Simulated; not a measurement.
Geometry optimisation, DFT PBE, scalar-relativistic, plane waves, PAW.

input.yaml

```yaml
crystal:
  lattice:
    - [7.861556, 0.0, 0.0]
    - [-3.930778, 6.808307, 0.0]
    - [0.0, 0.0, 17.606972]
  atoms:
    - { symbol: La, position: [0.3333333, 0.1666667, 0.3184518] }
    - { symbol: La, position: [0.1666667, 0.3333333, 0.1422721] }
    - { symbol: O, position: [0.3333333, 0.1666667, 0.1797186] }
    - { symbol: O, position: [0.1666667, 0.3333333, 0.2810054] }
    - { symbol: O, position: [0.0, 0.0, 0.0567957] }
    - { symbol: La, position: [0.3333333, 0.6666667, 0.3184518] }
    - { symbol: La, position: [0.1666667, 0.8333333, 0.1422721] }
    - { symbol: O, position: [0.3333333, 0.6666667, 0.1797186] }
    - { symbol: O, position: [0.1666667, 0.8333333, 0.2810054] }
    - { symbol: O, position: [0.0, 0.5, 0.0567957] }
    - { symbol: La, position: [0.8333333, 0.1666667, 0.3184518] }
    - { symbol: La, position: [0.6666667, 0.3333333, 0.1422721] }
    - { symbol: O, position: [0.8333333, 0.1666667, 0.1797186] }
    - { symbol: O, position: [0.6666667, 0.3333333, 0.2810054] }
    - { symbol: O, position: [0.5, 0.0, 0.0567957] }
    - { symbol: La, position: [0.8333333, 0.6666667, 0.3184518] }
    - { symbol: La, position: [0.6666667, 0.8333333, 0.1422721] }
    - { symbol: O, position: [0.8333333, 0.6666667, 0.1797186] }
    - { symbol: O, position: [0.6666667, 0.8333333, 0.2810054] }
    - { symbol: O, position: [0.5, 0.5, 0.0567957] }
    - { symbol: La, position: [0.2710764, 0.8912249, 0.5325715], spin: 1.0 }
magnetization:
  spin_polarized: true
basis:
  ecutwfc: 420.0
kpoints:
  mp_grid: { grid: [2, 2, 1] }
hamiltonian:
  xc: pbe
  pseudopotentials: { kind: paw, paw: { folder: soft_1 } }
scf:
  occupations: { method: gaussian, width: 0.02 }
  lower_state_search: "off"
relax:
  f_tol: 0.03
  max_steps: 60
  adjacent_minimum: "off"
  constraints: [{ sites: [4, 9, 14, 19] }]
```

Command:

```bash
$ dft run input.yaml --threads 4 --pin off --max-ram 10240MiB --backend cpu --events-out ev --progress --plain --runs-dir out
```

Where does it end, and by what steps?

The calculation hadn't finished when its time ran out. Limits of this set-up: coarse k mesh, thin slab, slab without dipole correction, a typed lattice constant that wasn't relaxed here. After 11 steps the energy has fallen by 12.728 eV; O9 moved furthest, 1.24 Å. Parted: La2–O4 (2.44 → 4.11 Å), La7–O9 (2.44 → 4.56 Å), La12–O14 (2.44 → 4.12 Å), La17–O19 (2.44 → 4.11 Å). Joined: O9–La21 (4.49 → 2.26 Å).

```json
{"step": "0", "energy less start (eV)": "0.0000", "largest force component (eV/Å)": "4.321", "accepted": "yes"}
{"step": "1", "energy less start (eV)": "-4.1742", "largest force component (eV/Å)": "3.032", "accepted": "yes"}
{"step": "2", "energy less start (eV)": "-7.2413", "largest force component (eV/Å)": "2.058", "accepted": "yes"}
{"step": "3", "energy less start (eV)": "-9.0940", "largest force component (eV/Å)": "1.199", "accepted": "yes"}
{"step": "4", "energy less start (eV)": "-10.5724", "largest force component (eV/Å)": "1.013", "accepted": "yes"}
{"step": "5", "energy less start (eV)": "-11.3253", "largest force component (eV/Å)": "0.684", "accepted": "yes"}
{"step": "6", "energy less start (eV)": "-11.5482", "largest force component (eV/Å)": "0.422", "accepted": "yes"}
{"step": "7", "energy less start (eV)": "-11.7359", "largest force component (eV/Å)": "0.606", "accepted": "yes"}
{"step": "8", "energy less start (eV)": "-11.8687", "largest force component (eV/Å)": "0.760", "accepted": "yes"}
{"step": "9", "energy less start (eV)": "-12.1230", "largest force component (eV/Å)": "0.996", "accepted": "yes"}
{"step": "10", "energy less start (eV)": "-12.4396", "largest force component (eV/Å)": "1.110", "accepted": "yes"}
{"step": "11", "energy less start (eV)": "-12.7280", "largest force component (eV/Å)": "0.742", "accepted": "yes"}
```

```xyz
21
Lattice="7.8616 0.0000 0.0000 -3.9308 6.8083 0.0000 0.0000 0.0000 17.6070" Properties=species:S:1:pos:R:3
La 1.980 1.167 5.327
La -0.006 2.266 1.682
O 1.972 1.091 3.151
O 0.011 2.278 5.797
O 0.000 0.000 1.000
La 0.028 4.535 5.325
La -1.966 5.675 1.631
O -0.039 4.567 3.154
O -1.949 5.692 6.187
O -1.965 3.404 1.000
La 5.905 1.134 5.296
La 3.938 2.264 1.677
O 5.896 1.134 3.114
O 3.941 2.289 5.802
O 3.931 0.000 1.000
La 3.941 4.538 5.313
La 1.966 5.682 1.681
O 3.974 4.561 3.139
O 1.987 5.660 5.791
O 1.965 3.404 1.000
La -1.804 5.844 8.434
```

The run took 31 min on 4 threads of Arm Neoverse V1 (shared host), peak memory 3.4 GiB.
